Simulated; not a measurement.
# Bi2Se3: a test of stability by relaxation, part 2 of 3

This session takes Bi2Se3 and sets out to break the symmetry and see whether a relaxation comes back and disturb the structure and relax it again.

DFT PBEsol, scalar-relativistic, plane waves, PAW. The steps go on from the part before.

## Step 6: Relaxation of the disturbed structure

The input, input.yaml:

```yaml
crystal:
  lattice:
    - [2.0651704489, 1.1923267146, 9.5399067001]
    - [-2.0651704489, 1.1923267146, 9.5399067001]
    - [0.0, -2.3846534292, 9.5399067001]
  atoms:
    - { symbol: Bi, position: [0.4079042998, 0.4063949202, 0.3879563724] }
    - { symbol: Bi, position: [0.5978301329, 0.5982074777, 0.6028171147] }
    - { symbol: Se, position: [-0.0019114775, -0.0015341327, 0.0030755043] }
    - { symbol: Se, position: [0.2097276098, 0.2101049546, 0.2147145916] }
    - { symbol: Se, position: [0.7864494352, 0.78682678, 0.791436417] }
basis:
  ecutwfc: 420
kpoints:
  mp_grid: { grid: [12, 12, 12] }
hamiltonian:
  xc: pbesol
scf:
  occupations: { method: gaussian, width: 0.03 }
output:
  forces: true
  stress: true
  eigenvalues: true
relax:
  adjacent_minimum: "off"
  f_tol: 0.01
  max_steps: 80
  cell: { stress_tol: 0.1 }
```

Command:

```console
dft run input.yaml --threads 2 --pin off --max-ram 5120MiB --backend cpu --events-out ev --progress --plain --runs-dir out
```

Standard output:

```text
Warning: RAYON_NUM_THREADS=2 ignored (pool sized by the plan → 2); use --threads N
basis.fft_grid_basis auto: the FFT boxes are laid along the combinations [[1, 0, -1], [0, 1, -1], [0, 0, 1]] of the cell's own vectors, 4.130, 4.130 and 9.833 Å long. The dense box has 30×30×72 points. Along the cell's own vectors, as sized, it would have 72×72×72, 5.76 times as many. basis.fft_grid_basis: typed keeps the cell's own vectors: state it where this run's energies or levels are differenced outside the engine with another run's, or held beside a run that keeps those vectors.
Engine: dft, x86_64-unknown-linux-gnu
Pseudopotentials: kind: paw
Pseudopotential: Bi, paw, valence charge 15, recommended cutoff 420 eV (normal), Bi.paw
Pseudopotential: Se, paw, valence charge 16, recommended cutoff 420 eV (normal), Se.paw
Functional definition: PBEsol
  exchange = pbesol_x
  correlation = pbesol_c
Crystal: 5 atoms, lattice volume = 140.944 Å³
Basis set: ecut = 420 eV, 2731 PW (Γ), FFT grids on a1−a3, a2−a3, a3, exchange–correlation on 60×60×144 points (8 copies of the dense FFT grid, shifted against one another)
Bands: 47, of which v1, the nominal top of the filled ones, is band 39 counted from 1 (38 counted from 0)
Symmetry: 1 space group operations
Space group: P1 (ITA 1), of the structure as read, at distance tolerance 5.2e-5 Å
k-points: 868 of 1728 (time reversal used)
Non-local potential: Bi, projectors of the file, l = 0: 2, l = 1: 2, l = 2: 2, l = 3: 2
Non-local potential: Se, projectors of the file, l = 0: 2, l = 1: 2, l = 2: 3, l = 3: 1
PAW form: soft (Blöchl's): semilocal exchange-correlation on the pseudo side does not see the compensation charge
PAW frozen core: Bi, regenerated for the run's functional, and the local potential with it (the file was generated under x = pbe(κ = 0.804, μ = 0.2195149727645171), c = pbe(β = 0.06672455060314922))
PAW frozen core: Se, regenerated for the run's functional, and the local potential with it (the file was generated under x = pbe(κ = 0.804, μ = 0.2195149727645171), c = pbe(β = 0.06672455060314922))
PAW one-centre angular grid: Bi, 590 points (default); XC on 64 Gauss nodes
PAW one-centre angular grid: Se, 590 points (default); XC on 64 Gauss nodes
Initial density: superposition of atomic densities (neutral atoms: chi_scale 0, normalization atom), corrected by the library's trained network
Initial wavefunctions: pseudopotential atomic-orbital guess
Functional: x = pbesol(κ = 0.804, μ = 0.12345679012345678), c = pbesol(β = 0.046)
SCF iter   1: F=—  HF=-40758.517468 eV  |F-HF|=—  |Δ(HF+E_count)|=         —  Δρ=3.04e-3  dr2=3.43e-2  ethr=1.77e-3  ⟨swp⟩=7.9  Hψ=163342  notcnv=0  defer=122
preconditioner: auto → Resta (q_TF=auto, 2.472 Å⁻¹)  ε∞=4.1  [insulator: Δε(μ)=0.097 eV  Ē_g=9.341 eV  σ=0.030 eV  W_gap=0.98  n_scr=36 (ndim 8)  ℏωp=16.6 eV  f_vac=0.032  D(μ)=0.00/eV (n_scr^D=0)  ε∞_Penn≈4.1]
SCF iter   2: F=—  HF=-40758.508810 eV  |F-HF|=—  |Δ(HF+E_count)|=   8.66e-3  Δρ=1.26e-3  dr2=4.33e-3  ethr=4.40e-5  ⟨swp⟩=2.8  Hψ=70630  notcnv=0  defer=1290
SCF iter   3: F=—  HF=-40758.508302 eV  |F-HF|=—  |Δ(HF+E_count)|=   5.08e-4  Δρ=6.63e-4  dr2=9.54e-4  ethr=5.56e-6  ⟨swp⟩=1.8  Hψ=44710  notcnv=0  defer=1290
SCF iter   4: F=—  HF=-40758.508262 eV  |F-HF|=—  |Δ(HF+E_count)|=   4.01e-5  Δρ=2.48e-4  dr2=1.06e-4  ethr=1.22e-6  ⟨swp⟩=3.0  Hψ=64978  notcnv=0  defer=1290
SCF iter   5: F=—  HF=-40758.508288 eV  |F-HF|=—  |Δ(HF+E_count)|=   2.59e-5  Δρ=9.22e-5  dr2=1.26e-5  ethr=1.36e-7  ⟨swp⟩=2.1  Hψ=48598  notcnv=0  defer=1290
SCF iter   6: F=—  HF=-40758.508293 eV  |F-HF|=—  |Δ(HF+E_count)|=   4.83e-6  Δρ=2.04e-5  dr2=8.22e-7  ethr=1.62e-8  ⟨swp⟩=2.2  Hψ=70043  notcnv=0  defer=1290
SCF iter   7: F=—  HF=-40758.508293 eV  |F-HF|=—  |Δ(HF+E_count)|=   4.71e-7  Δρ=1.02e-5  dr2=1.62e-7  ethr=1.28e-10  ⟨swp⟩=10.2  Hψ=197910  notcnv=0
SCF iter   8: F=-40758.508294 eV  HF=-40758.508294 eV  |F-HF|=6.86e-9  |Δ(HF+E_count)|=   2.25e-7  Δρ=2.04e-6  dr2=7.04e-9  ethr=1.28e-10  ⟨swp⟩=5.8  Hψ=166493  notcnv=0
SCF 1 converged in 8 iterations: F = -40758.508294 eV  dr2 = 7.04e-9
relax step   1: F+E_penalty+E_count = -40758.50829365 eV  Δ(F+E_penalty+E_count) = +0.000e0 eV  max|allowed force component| = 1.763e-1 eV/Å  Δτ_max = 0.0000 Å  P = +0.068 GPa  Ω = 140.944 Å³  (8 SCF iters, dr2 threshold 1.00e-7 eV, accepted)
Crystal: 5 atoms, lattice volume = 140.958 Å³
Basis set: ecut = 420 eV, 2735 PW (Γ), FFT grids on a1−a3, a2−a3, a3, exchange–correlation on 60×60×144 points (8 copies of the dense FFT grid, shifted against one another)
Initial density: handed on by an earlier stage of this run
Initial wavefunctions: those handed on with the density
iter 1 solved again at ethr=4.55e-6 eV; its pass at ethr=3.10e-3 eV (dr2=3.55e-3 eV) is discarded
SCF iter   1: F=—  HF=-40758.512038 eV  |F-HF|=—  |Δ(HF+E_count)|=         —  Δρ=1.38e-3  dr2=3.55e-3  ethr=4.55e-6  ⟨swp⟩=2.9  Hψ=186736  notcnv=0
preconditioner: auto → Resta (q_TF=auto, 2.472 Å⁻¹)  ε∞=4.1  [insulator: Δε(μ)=0.118 eV  Ē_g=9.351 eV  σ=0.030 eV  W_gap=0.99  n_scr=36 (ndim 8)  ℏωp=16.5 eV  f_vac=0.029  D(μ)=0.00/eV (n_scr^D=0)  ε∞_Penn≈4.1]
SCF iter   2: F=—  HF=-40758.511368 eV  |F-HF|=—  |Δ(HF+E_count)|=   6.70e-4  Δρ=6.96e-4  dr2=6.94e-4  ethr=4.55e-6  ⟨swp⟩=1.8  Hψ=42225  notcnv=0
SCF iter   3: F=—  HF=-40758.511230 eV  |F-HF|=—  |Δ(HF+E_count)|=   1.38e-4  Δρ=2.52e-4  dr2=1.67e-4  ethr=8.89e-7  ⟨swp⟩=2.3  Hψ=74215  notcnv=0
SCF iter   4: F=—  HF=-40758.511211 eV  |F-HF|=—  |Δ(HF+E_count)|=   1.85e-5  Δρ=9.10e-5  dr2=5.70e-5  ethr=2.14e-7  ⟨swp⟩=2.0  Hψ=74648  notcnv=0
SCF iter   5: F=—  HF=-40758.511207 eV  |F-HF|=—  |Δ(HF+E_count)|=   4.79e-6  Δρ=4.56e-5  dr2=4.79e-6  ethr=7.31e-8  ⟨swp⟩=1.2  Hψ=41612  notcnv=0
SCF iter   6: F=-40758.511207 eV  HF=-40758.511207 eV  |F-HF|=1.74e-8  |Δ(HF+E_count)|=   5.99e-7  Δρ=1.61e-5  dr2=4.42e-7  ethr=6.41e-10  ⟨swp⟩=4.0  Hψ=185848  notcnv=0
SCF 2 converged in 6 iterations: F = -40758.511207 eV  dr2 = 4.42e-7
relax step   2: F+E_penalty+E_count = -40758.51120728 eV  Δ(F+E_penalty+E_count) = -2.914e-3 eV  max|allowed force component| = 1.915e-1 eV/Å  Δτ_max = 0.0411 Å  P = -0.070 GPa  Ω = 140.958 Å³  energy of the carried Pulay correction = -2.022e-6 eV  (6 SCF iters, dr2 threshold 5.00e-7 eV, accepted)
Crystal: 5 atoms, lattice volume = 140.953 Å³
iter 1 solved again at ethr=8.76e-7 eV; its pass at ethr=3.10e-3 eV (dr2=6.83e-4 eV) is discarded
SCF iter   1: F=—  HF=-40758.514266 eV  |F-HF|=—  |Δ(HF+E_count)|=         —  Δρ=6.29e-4  dr2=6.49e-4  ethr=8.76e-7  ⟨swp⟩=3.0  Hψ=187787  notcnv=0
preconditioner: auto → Resta (q_TF=auto, 2.472 Å⁻¹)  ε∞=4.1  [insulator: Δε(μ)=0.121 eV  Ē_g=9.356 eV  σ=0.030 eV  W_gap=1.00  n_scr=36 (ndim 8)  ℏωp=16.6 eV  f_vac=0.028  D(μ)=0.00/eV (n_scr^D=0)  ε∞_Penn≈4.1]
SCF iter   2: F=—  HF=-40758.514127 eV  |F-HF|=—  |Δ(HF+E_count)|=   1.39e-4  Δρ=3.16e-4  dr2=1.46e-4  ethr=8.32e-7  ⟨swp⟩=2.5  Hψ=58144  notcnv=0
SCF iter   3: F=—  HF=-40758.514092 eV  |F-HF|=—  |Δ(HF+E_count)|=   3.50e-5  Δρ=1.02e-4  dr2=2.79e-5  ethr=1.88e-7  ⟨swp⟩=2.6  Hψ=73815  notcnv=0
SCF iter   4: F=—  HF=-40758.514090 eV  |F-HF|=—  |Δ(HF+E_count)|=   1.71e-6  Δρ=4.06e-5  dr2=1.23e-5  ethr=3.58e-8  ⟨swp⟩=2.0  Hψ=74648  notcnv=0
SCF iter   5: F=—  HF=-40758.514089 eV  |F-HF|=—  |Δ(HF+E_count)|=   1.15e-6  Δρ=1.72e-5  dr2=8.49e-7  ethr=1.58e-8  ⟨swp⟩=1.2  Hψ=41617  notcnv=0
SCF iter   6: F=-40758.514089 eV  HF=-40758.514089 eV  |F-HF|=2.51e-8  |Δ(HF+E_count)|=   6.66e-8  Δρ=6.26e-6  dr2=6.24e-8  ethr=6.41e-10  ⟨swp⟩=5.3  Hψ=167991  notcnv=0
SCF 3 converged in 6 iterations: F = -40758.514089 eV  dr2 = 6.24e-8
relax step   3: F+E_penalty+E_count = -40758.51408881 eV  Δ(F+E_penalty+E_count) = -2.882e-3 eV  max|allowed force component| = 4.027e-2 eV/Å  Δτ_max = 0.0160 Å  P = -0.023 GPa  Ω = 140.953 Å³  energy of the carried Pulay correction = -1.232e-6 eV  (6 SCF iters, dr2 threshold 5.00e-7 eV, accepted)
Crystal: 5 atoms, lattice volume = 140.902 Å³
iter 1 solved again at ethr=1.20e-7 eV; its pass at ethr=3.10e-3 eV (dr2=9.36e-5 eV) is discarded
SCF iter   1: F=—  HF=-40758.514536 eV  |F-HF|=—  |Δ(HF+E_count)|=         —  Δρ=2.91e-4  dr2=8.87e-5  ethr=1.20e-7  ⟨swp⟩=3.3  Hψ=200801  notcnv=0
preconditioner: auto → Resta (q_TF=auto, 2.472 Å⁻¹)  ε∞=4.1  [insulator: Δε(μ)=0.121 eV  Ē_g=9.357 eV  σ=0.030 eV  W_gap=1.00  n_scr=36 (ndim 8)  ℏωp=16.6 eV  f_vac=0.028  D(μ)=0.00/eV (n_scr^D=0)  ε∞_Penn≈4.1]
SCF iter   2: F=—  HF=-40758.514513 eV  |F-HF|=—  |Δ(HF+E_count)|=   2.35e-5  Δρ=1.47e-4  dr2=2.09e-5  ethr=1.14e-7  ⟨swp⟩=2.0  Hψ=61677  notcnv=0
SCF iter   3: F=—  HF=-40758.514510 eV  |F-HF|=—  |Δ(HF+E_count)|=   2.58e-6  Δρ=2.99e-5  dr2=3.76e-6  ethr=2.67e-8  ⟨swp⟩=2.0  Hψ=60354  notcnv=0
SCF iter   4: F=—  HF=-40758.514510 eV  |F-HF|=—  |Δ(HF+E_count)|=   1.56e-8  Δρ=1.78e-5  dr2=1.45e-6  ethr=4.82e-9  ⟨swp⟩=2.6  Hψ=65902  notcnv=0
SCF iter   5: F=—  HF=-40758.514510 eV  |F-HF|=—  |Δ(HF+E_count)|=   1.03e-7  Δρ=6.54e-6  dr2=1.49e-7  ethr=1.86e-9  ⟨swp⟩=1.3  Hψ=42853  notcnv=0
SCF iter   6: F=-40758.514510 eV  HF=-40758.514510 eV  |F-HF|=7.13e-10  |Δ(HF+E_count)|=   1.04e-8  Δρ=2.11e-6  dr2=1.10e-8  ethr=1.30e-10  ⟨swp⟩=4.0  Hψ=146026  notcnv=0
SCF 4 converged in 6 iterations: F = -40758.514510 eV  dr2 = 1.10e-8
relax step   4: F+E_penalty+E_count = -40758.51451012 eV  Δ(F+E_penalty+E_count) = -4.213e-4 eV  max|allowed force component| = 2.545e-2 eV/Å  Δτ_max = 0.0087 Å  P = +0.001 GPa  Ω = 140.902 Å³  energy of the carried Pulay correction = +5.961e-6 eV  (6 SCF iters, dr2 threshold 1.01e-7 eV, accepted)
Crystal: 5 atoms, lattice volume = 140.904 Å³
iter 1 solved again at ethr=1.20e-7 eV; its pass at ethr=3.10e-3 eV (dr2=9.34e-5 eV) is discarded
SCF iter   1: F=—  HF=-40758.514739 eV  |F-HF|=—  |Δ(HF+E_count)|=         —  Δρ=3.28e-4  dr2=9.08e-5  ethr=1.20e-7  ⟨swp⟩=3.3  Hψ=181483  notcnv=0
SCF iter   2: F=—  HF=-40758.514718 eV  |F-HF|=—  |Δ(HF+E_count)|=   2.05e-5  Δρ=1.67e-4  dr2=2.51e-5  ethr=1.16e-7  ⟨swp⟩=1.2  Hψ=45349  notcnv=0
SCF iter   3: F=—  HF=-40758.514712 eV  |F-HF|=—  |Δ(HF+E_count)|=   5.98e-6  Δρ=2.42e-5  dr2=1.15e-6  ethr=3.21e-8  ⟨swp⟩=2.1  Hψ=64772  notcnv=0
SCF iter   4: F=—  HF=-40758.514712 eV  |F-HF|=—  |Δ(HF+E_count)|=   1.72e-7  Δρ=1.10e-5  dr2=5.23e-7  ethr=1.47e-9  ⟨swp⟩=2.0  Hψ=74648  notcnv=0
SCF iter   5: F=-40758.514712 eV  HF=-40758.514712 eV  |F-HF|=1.83e-8  |Δ(HF+E_count)|=   1.13e-7  Δρ=3.64e-6  dr2=3.99e-8  ethr=5.19e-11  ⟨swp⟩=3.0  Hψ=171094  notcnv=0
SCF 5 converged in 5 iterations: F = -40758.514712 eV  dr2 = 3.99e-8
relax step   5: F+E_penalty+E_count = -40758.51471227 eV  Δ(F+E_penalty+E_count) = -2.022e-4 eV  max|allowed force component| = 9.060e-4 eV/Å  Δτ_max = 0.0093 Å  P = -0.000 GPa  Ω = 140.904 Å³  energy of the carried Pulay correction = +5.670e-6 eV  (5 SCF iters, dr2 threshold 4.05e-8 eV, accepted)
Initial wavefunctions: pseudopotential atomic-orbital guess (no wavefunctions were taken with the density)
iter 1 solved again at ethr=1.58e-7 eV; its pass at ethr=3.10e-3 eV (dr2=1.23e-4 eV) is discarded
SCF iter   1: F=—  HF=-40758.514713 eV  |F-HF|=—  |Δ(HF+E_count)|=         —  Δρ=3.73e-6  dr2=4.16e-8  ethr=1.58e-7  ⟨swp⟩=3.3  Hψ=285168  notcnv=0
eigensolver tolerance schedule: the retry pair's looser diagonalisation over-reported the residual by 2968.07 of it (diagonalisation noise at 0.18 of the residual, at the tolerance the schedule requests for it); recorded, not acted on — ethr = c·dr2/N_el stays at c = 1.0e-1
SCF iter   2: F=—  HF=-40758.514707 eV  |F-HF|=—  |Δ(HF+E_count)|=   5.96e-6  Δρ=2.18e-6  dr2=1.19e-8  ethr=5.33e-11  ⟨swp⟩=3.0  Hψ=81992  notcnv=0
SCF iter   3: F=—  HF=-40758.514707 eV  |F-HF|=—  |Δ(HF+E_count)|=   1.72e-9  Δρ=1.39e-6  dr2=3.71e-9  ethr=1.53e-11  ⟨swp⟩=1.2  Hψ=41274  notcnv=0
SCF iter   4: F=—  HF=-40758.514707 eV  |F-HF|=—  |Δ(HF+E_count)|=   1.86e-9  Δρ=5.48e-7  dr2=5.21e-10  ethr=4.76e-12  ⟨swp⟩=2.1  Hψ=51636  notcnv=0
SCF iter   5: F=-40758.514707 eV  HF=-40758.514707 eV  |F-HF|=0.00e0  |Δ(HF+E_count)|=  1.67e-10  Δρ=1.73e-7  dr2=4.59e-11  ethr=1.00e-12  ⟨swp⟩=4.5  Hψ=149782  notcnv=0
SCF 6 converged in 5 iterations: F = -40758.514707 eV  dr2 = 4.59e-11
relax step   6: F+E_penalty+E_count = -40758.51470663 eV  Δ(F+E_penalty+E_count) = +5.633e-6 eV  max|allowed force component| = 9.156e-4 eV/Å  Δτ_max = 0.0000 Å  P = -0.000 GPa  Ω = 140.904 Å³  stress off target by 6.88e-3 GPa  SCF on the basis re-selected at this cell (its energy is not comparable with the rows above)  (5 SCF iters)
basis re-selected at this cell: Δ(F+E_penalty+E_count) = +5.633e-6 eV, ΔP = -0.000 GPa vs the last step (what re-selecting the basis moved, of the pressure what is left beyond the Pulay correction that the steps carried, after the strain that the cell walked since its last selection, with what the two solves' SCF thresholds leave and, on support functions, any second-order correction that the steps lacked; it is no measure of the basis error at this ecutwfc). This SCF's stress stands 6.88e-3 GPa from its target on what of the cell is left free (relax.cell.stress_tol is 1.00e-1 GPa) and its largest allowed force component is 9.16e-4 eV/Å (relax.f_tol is 1.00e-2 eV/Å): within both
SCF converged after 5 iterations
Free energy (F): -40758.514707 eV
Harris-Foulkes:  -40758.514707 eV  (|F-HF|=0.00e0)
Internal energy: -40758.514706 eV  (E = F + TS)
E sigma→0 (E₀):  -40758.514706 eV
Entropy (-TS):   -0.000000 eV (-0.000 meV/atom)
Fermi energy:    9.121529 eV
--- Per-component energies (eV) ---
  E_band       = -1343.461941
  E_kinetic    = 957.840184
  E_local      = -10341.232923  (includes V_loc(G=0)·N_el)
  E_nonlocal   = -650.077175
  E_hartree    = 4597.223850
  E_xc         = -611.709831
  E_vxc        = -583.673045  (∫ρ·V_xc dr)
  E_paw        = -26621.646133  (= ΣΔE_a)
  E_vpaw       = 79.236315  (= ΣTr[D̂ρ^β])
  E_aug_tail   = -0.002729  (compensation charges beyond the density's cutoff)
  E_ewald      = -8092.114805
  E_core_change = 3.204856  (= ΣΔE_core)
  E_smearing   = -0.000000  (= −TS)
  E_closure    = -0.000000  (closes the sum)
  Σ components = -40758.514707   (vs F -40758.514707, Δ=0.00e0)
--- Forces (eV/Å), atoms counted from 1 ---
  atom   1  Bi    -0.00006001    -0.00091562    -0.00007713
  atom   2  Bi    -0.00000543    -0.00001214     0.00001044
  atom   3  Se     0.00004396     0.00063362     0.00003519
  atom   4  Se     0.00002459     0.00037034    -0.00002162
  atom   5  Se    -0.00000312    -0.00007636     0.00005332
  max |Σ_I F_I| component: 1.90e-7 eV/Å
--- Stress (GPa, compression-positive) ---
        0.003609       0.000250      -0.000391
        0.000250      -0.004004      -0.004467
       -0.000391      -0.004467       0.000043
  P = ⅓ Tr σ = -0.0001 GPa (-0.001 kbar)
--- Band table (eV; the first three rows and the last of 868) ---
  k-point 0: bands = ["-38.3986", "-38.3986", "-38.3982", "-38.3982", "-38.3946", "-38.3945", "-38.3941", "-38.3941", "-38.3923", "-38.3922", "-38.3256", "-38.3181", "-38.3181", "-38.2894", "-38.2894", "-14.0041", "-14.0040", "-14.0018", "-14.0018", "-13.9909", "-13.9882", "-13.9808", "-13.9808", "-13.9776", "-13.9775", "-5.4702", "-4.6857", "-3.8752", "-0.5376", "0.2668", "6.8139", "6.8908", "7.1397", "7.1404", "7.2096", "7.2102", "7.8271", "7.8275", "9.0608", "9.1822", "10.3934", "10.3935", "11.1429", "11.7600", "11.7609", "14.7884", "15.9439"]
  k-point 1: bands = ["-38.3986", "-38.3986", "-38.3982", "-38.3982", "-38.3946", "-38.3946", "-38.3942", "-38.3941", "-38.3923", "-38.3922", "-38.3256", "-38.3181", "-38.3181", "-38.2894", "-38.2893", "-14.0051", "-14.0027", "-14.0023", "-14.0001", "-13.9899", "-13.9872", "-13.9818", "-13.9810", "-13.9785", "-13.9775", "-5.4061", "-4.6310", "-3.8360", "-0.5741", "0.1942", "6.2874", "6.3923", "6.8357", "7.1341", "7.3822", "7.5280", "7.6899", "7.7868", "8.6233", "9.7708", "10.6270", "10.6371", "11.3962", "11.6029", "11.7474", "14.6965", "15.1404"]
  k-point 2: bands = ["-38.3986", "-38.3985", "-38.3982", "-38.3982", "-38.3946", "-38.3946", "-38.3942", "-38.3941", "-38.3923", "-38.3921", "-38.3256", "-38.3181", "-38.3181", "-38.2894", "-38.2893", "-14.0085", "-14.0054", "-13.9980", "-13.9958", "-13.9877", "-13.9850", "-13.9831", "-13.9810", "-13.9802", "-13.9771", "-5.2160", "-4.4727", "-3.7256", "-0.7012", "-0.0198", "5.6414", "5.7694", "6.3062", "6.4755", "7.1113", "7.7101", "7.7314", "7.9260", "8.3591", "10.3818", "10.7793", "11.0835", "11.2223", "11.7954", "12.4242", "14.0297", "14.9533"]
  k-point 867: bands = ["-38.3986", "-38.3986", "-38.3982", "-38.3982", "-38.3946", "-38.3945", "-38.3941", "-38.3941", "-38.3923", "-38.3922", "-38.3256", "-38.3181", "-38.3181", "-38.2894", "-38.2894", "-14.0041", "-14.0040", "-14.0018", "-14.0018", "-13.9907", "-13.9884", "-13.9808", "-13.9808", "-13.9775", "-13.9775", "-5.3228", "-5.0257", "-3.5586", "-0.9919", "0.6532", "6.2885", "7.0487", "7.0490", "7.4539", "7.4545", "7.5022", "7.6268", "7.6269", "8.5307", "9.6739", "10.7039", "10.7039", "11.0601", "11.4181", "11.4191", "14.7183", "15.6396"]
--- Relaxed structure (5 steps of the walk, 5 accepted, 1 SCFs on fresh bases) ---
  F+E_penalty+E_count = -40758.51470663 eV   max|allowed force component| = 9.156e-4 eV/Å   (the final SCF, on the basis selected at the relaxed cell)
  cell:  # Å, volume = 140.9042 Å³
    - [2.065124602777957, 1.1925764735923505, 9.537480017044311]
    - [-2.065039724410776, 1.1925808571035477, 9.537461094964796]
    - [4.623541564458498e-5, -2.384469244948104, 9.53738455694347]
  atoms:
    - { symbol: Bi, position: [0.40030624730296194, 0.4002969731057601, 0.4001277630545924] }
    - { symbol: Bi, position: [0.5997401406806241, 0.5997394043734705, 0.5997901123635081] }
    - { symbol: Se, position: [-3.326502433170244e-5, -2.6155160838511054e-5, 5.890950969819597e-5] }
    - { symbol: Se, position: [0.2116260895594898, 0.21162329084350132, 0.21167977856116055] }
    - { symbol: Se, position: [0.7883607876812557, 0.7883664866381068, 0.7883434365110407] }
```

It took 8.2 min on 2 threads of AMD EPYC 9R45 (Zen 5), shared host; peak memory 3.6 GiB.

Relaxation path:

```
step  energy from step 1 (eV/cell)  largest force component (eV/Å)  pressure (GPa)  volume (Å³)
   1                        0.0000                          0.1763            0.07       140.94
   2                       -0.0029                          0.1915           -0.07       140.96
   3                       -0.0058                          0.0403           -0.02       140.95
   4                       -0.0062                          0.0255            0.00       140.90
   5                       -0.0064                          0.0009            0.00       140.90
   6                       -0.0064                          0.0009            0.00       140.90
```

Step 1 is the start. Step 6 repeats the geometry before it on a plane-wave basis chosen anew for that cell, so its energy need not be comparable with the rows above.

Lengths and angles in the start's conventional setting:

|  | before | after | change |
| --- | --- | --- | --- |
| a (Å) | 7.154 | 7.154 | 0.0 % |
| b (Å) | 4.130 | 4.130 | 0.0 % |
| c (Å) | 9.833 | 9.831 | 0.0 % |
| volume (Å³/atom) | 28.19 | 28.18 | 0.0 % |
| shortest distance (Å) | 2.796 | 2.853 | +2.0 % |
| space group (0.01 Å) | Cm | R-3m | changed |

(Continued in part 3 of 3.)
